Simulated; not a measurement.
# AsH₂Se (quartet): correlated methods under varied settings at distance As1–Se2 = 7.369 Å, part 2 of 2

Gaussian basis; the settings change from run to run.

### 8 CCSD(T) on ROHF/cc-pVDZ

in.yaml

```yaml
crystal:
  periodic: [false, false, false]
  atoms:
    - {symbol: As, position_ang: [0.000129, -0.345580, 1.435782]}
    - {symbol: Se, position_ang: [0.000061, -0.259289, -5.932713]}
    - {symbol: H, position_ang: [0.000062, 1.168513, 1.525836]}
    - {symbol: H, position_ang: [-0.000252, -0.563645, 2.971096]}
basis:
  gaussian: {orbitals: cc-pVDZ}
magnetization: {spin_polarized: false, initial_magnetization: 3}
hamiltonian: {pseudopotentials: {relativity: scalar}}
correlation: {method: ccsd_t, electrons: outside_noble_gas}
output: {forces: true}
```

Launch:

```console
> dft run in.yaml --threads 1 --pin off --events-out ev --progress --plain --max-ram 2393MiB
```

Output:

```text
Functional definition: HF
  name "HF"
  cite "Fock, Z. Phys. 61, 126 (1930) doi:10.1007/BF01340294"
  parent pbe
  exchange = exact_x
  correlation = 0
737 factors; integrals over basis functions are off by at most 1.2e-3 eV
mean field evaluation 1: about -127251.4214 eV, gradient 7.7e0 eV
mean field evaluation 2: about -127251.4216 eV, gradient 7.7e0 eV
mean field evaluation 4: about -127251.7956 eV, gradient 5.9e-1 eV
mean field evaluation 8: about -127251.7974 eV, gradient 3.0e-6 eV
mean field evaluation 16: about -127251.7974 eV, gradient 4.1e-2 eV
mean field evaluation 32: about -127251.7980 eV, gradient 2.2e-5 eV
mean field evaluation 64: about -127251.7965 eV, gradient 1.3e-2 eV
mean field evaluation 96: about -127251.7980 eV, gradient 8.3e-4 eV
mean field evaluation 128: about -127251.7974 eV, gradient 1.3e-6 eV
mean field evaluation 160: about -127251.7974 eV, gradient 5.8e-5 eV
mean field evaluation 192: about -127248.7167 eV, gradient 1.4e-1 eV
mean field evaluation 224: about -127248.7180 eV, gradient 3.0e-3 eV
mean field evaluation 256: about -127251.7966 eV, gradient 4.0e-3 eV
mean field evaluation 288: about -127251.7979 eV, gradient 4.6e-2 eV
mean field evaluation 320: about -127248.7180 eV, gradient 6.1e-4 eV
mean field evaluation 352: about -127248.7197 eV, gradient 3.7e-2 eV
mean field evaluation 384: about -127248.7185 eV, gradient 2.2e-3 eV
mean field evaluation 416: about -127248.7202 eV, gradient 4.6e-2 eV
mean field -127251.79796780 eV, -4676.4173209502 hartree, gradient 1.6e-10 eV, S^2 3.750000; 19 other end points of the search recorded, 0 dependent functions left out
mean field evaluation 448: about -127251.9449 eV, gradient 2.2e0 eV
mean field evaluation 480: about -127252.0046 eV, gradient 5.7e-3 eV
mean field evaluation 512: about -127252.0051 eV, gradient 1.5e-3 eV
mean field evaluation 544: about -127252.0051 eV, gradient 6.2e-3 eV
mean field evaluation 576: about -127252.0038 eV, gradient 1.1e-2 eV
mean field evaluation 608: about -127252.0051 eV, gradient 1.2e-3 eV
determinant -127251.79796780 eV, -4676.4173209502 hartree, with singles and doubles -127257.69234134 eV, -4676.6339351821 hartree
determinant -127251.79743240 eV, -4676.4173012743 hartree, with singles and doubles -127257.69187519 eV, -4676.6339180514 hartree
determinant -127251.79605883 eV, -4676.4172507965 hartree, with singles and doubles -127257.69076162 eV, -4676.6338771287 hartree
determinant -127248.72021258 eV, -4676.3042155318 hartree, with singles and doubles -127254.70042871 eV, -4676.5239844212 hartree
determinant -127248.72019965 eV, -4676.3042150567 hartree, with singles and doubles -127254.70042197 eV, -4676.5239841733 hartree
determinant -127248.71801578 eV, -4676.3041348011 hartree, with singles and doubles -127254.69847101 eV, -4676.5239124768 hartree
determinant -127248.71800259 eV, -4676.3041343162 hartree, with singles and doubles -127254.69846287 eV, -4676.5239121778 hartree
determinant -127248.71714172 eV, -4676.3041026798 hartree, with singles and doubles -127254.69766330 eV, -4676.5238827943 hartree
determinant -127251.79796780 eV, -4676.4173209502 hartree, with singles and doubles -127257.69243968 eV, -4676.6339387962 hartree
determinant -127251.79743240 eV, -4676.4173012743 hartree, with singles and doubles -127257.69197368 eV, -4676.6339216709 hartree
determinant -127251.79605883 eV, -4676.4172507965 hartree, with singles and doubles -127257.69085968 eV, -4676.6338807323 hartree
28 core orbitals not correlated: weight in the atoms' cores, before any rotation towards them, 1.000 or more for the frozen orbitals, at most 0.000 for the correlated occupied ones
reference -127251.79796780 eV, -4676.4173209502 hartree; 8, 5 occupied and 28, 31 virtual orbitals, 737 factors
second order -4.71294344 eV of doubles, -0.12554739 eV of singles
cycle   1  -5.89447215 eV  change   -2.8e-7 eV  update   1.0e-6
cycle   2  -5.89447175 eV  change    4.0e-7 eV  update   7.4e-7
cycle   3  -5.89447169 eV  change    6.3e-8 eV  update   5.2e-7
cycle   4  -5.89447167 eV  change    2.4e-8 eV  update   4.8e-7
cycle   1  -5.89447146 eV  update   4.8e-7
cycle   2  -5.89447142 eV  change    3.9e-8 eV  update   4.7e-7
cycle   3  -5.89447141 eV  change    1.8e-8 eV  update   4.7e-7
cycle   4  -5.89447142 eV  change   -9.7e-9 eV  update   4.7e-7
cycle   5  -5.89447144 eV  change   -2.0e-8 eV  update   4.6e-7
cycle   6  -5.89447149 eV  change   -5.5e-8 eV  update   4.3e-7
cycle   7  -5.89447154 eV  change   -4.6e-8 eV  update   3.4e-7
cycle   8  -5.89447145 eV  change    8.4e-8 eV  update   1.7e-7
cycle   9  -5.89447141 eV  change    4.5e-8 eV  update   6.5e-8
cycle  10  -5.89447142 eV  change   -8.8e-9 eV  update   2.0e-8
cycle  11  -5.89447142 eV  change   -5.2e-9 eV  update   8.3e-9
cycle  12  -5.89447142 eV  change   -1.8e-9 eV  update   3.8e-9
cycle  13  -5.89447142 eV  change  -7.3e-10 eV  update   2.0e-9
cycle  14  -5.89447142 eV  change   1.7e-10 eV  update  8.7e-10
perturbative correction -0.09499234 eV, -0.0034909041 hartree
the calculation of the forces begins
mean field evaluation 640: about -127251.7980 eV, gradient 1.7e-10 eV
Total energy: -127257.78743157 eV, -4676.6374296838 hartree
Relativity: scalar
Atom 0 at     0.000129    -0.345580     1.435782 Å, force    -0.000020    -0.450439     0.130036 eV/Å
Atom 1 at     0.000061    -0.259289    -5.932713 Å, force     0.000000    -0.000016     0.000812 eV/Å
Atom 2 at     0.000062     1.168513     1.525836 Å, force    -0.000058     0.212569     0.205461 eV/Å
Atom 3 at    -0.000252    -0.563645     2.971096 Å, force     0.000078     0.237886    -0.336309 eV/Å
Dipole moment:    -0.000014     0.051446     0.048471 e Å
```

Run time: 62 s. Hardware: 1 thread of Arm Neoverse V2, shared host.

From the report: correlation -5.9895 eV; T1 0.015; largest double amplitude 0.06.

### 9 The runs in one table

Where basis and cores are those of an earlier UCCSDT(Q)/cc-pVDZ run (-126133.5250 eV), and the state is the same kind, the miss against it is given.

```tsv
level	correlated	functions	energy (eV)	from UCCSDT(Q) (meV)	time
CASCI(3,4)/STO-3G (excited root 3 of an average)		38	-124716.4231		3.9 s
MP2 on ROHF/cc-pVDZ	valence	64	-126133.1987		41 s
BCCD on ROHF/STO-3G	all	38	-124736.3861		4.2 s
BCCD on UHF/STO-3G (beside a point charge)	all	38	-124736.3956		57 s
CCSD(T) on UHF/cc-pVDZ	valence	64	-126134.3340		34 s
HF/cc-pVDZ		64	-126127.7017	5823.3	13 s
CCSD(T) on ROHF/cc-pVDZ (relativity set)	outside noble gas	64	-127257.7874		62 s
```

### 10 Results

This closing draws on all 2 parts.

| quantity | value |
| --- | --- |
| runs | 7 |
| quickest | CASCI(3,4)/STO-3G (excited root 3 of an average), 3.9 s |
| slowest | CCSD(T) on ROHF/cc-pVDZ (relativity set), 62 s |

In words: Total energies in different bases, with other cores or another treatment of relativity can't be set against each other. CCSD(T) on ROHF/cc-pVDZ (relativity set) took 16 times as long as CASCI(3,4)/STO-3G (excited root 3 of an average); the jobs differ in more than the method. Hartree-Fock, CASSCF and CASCI lack dynamic correlation by design.
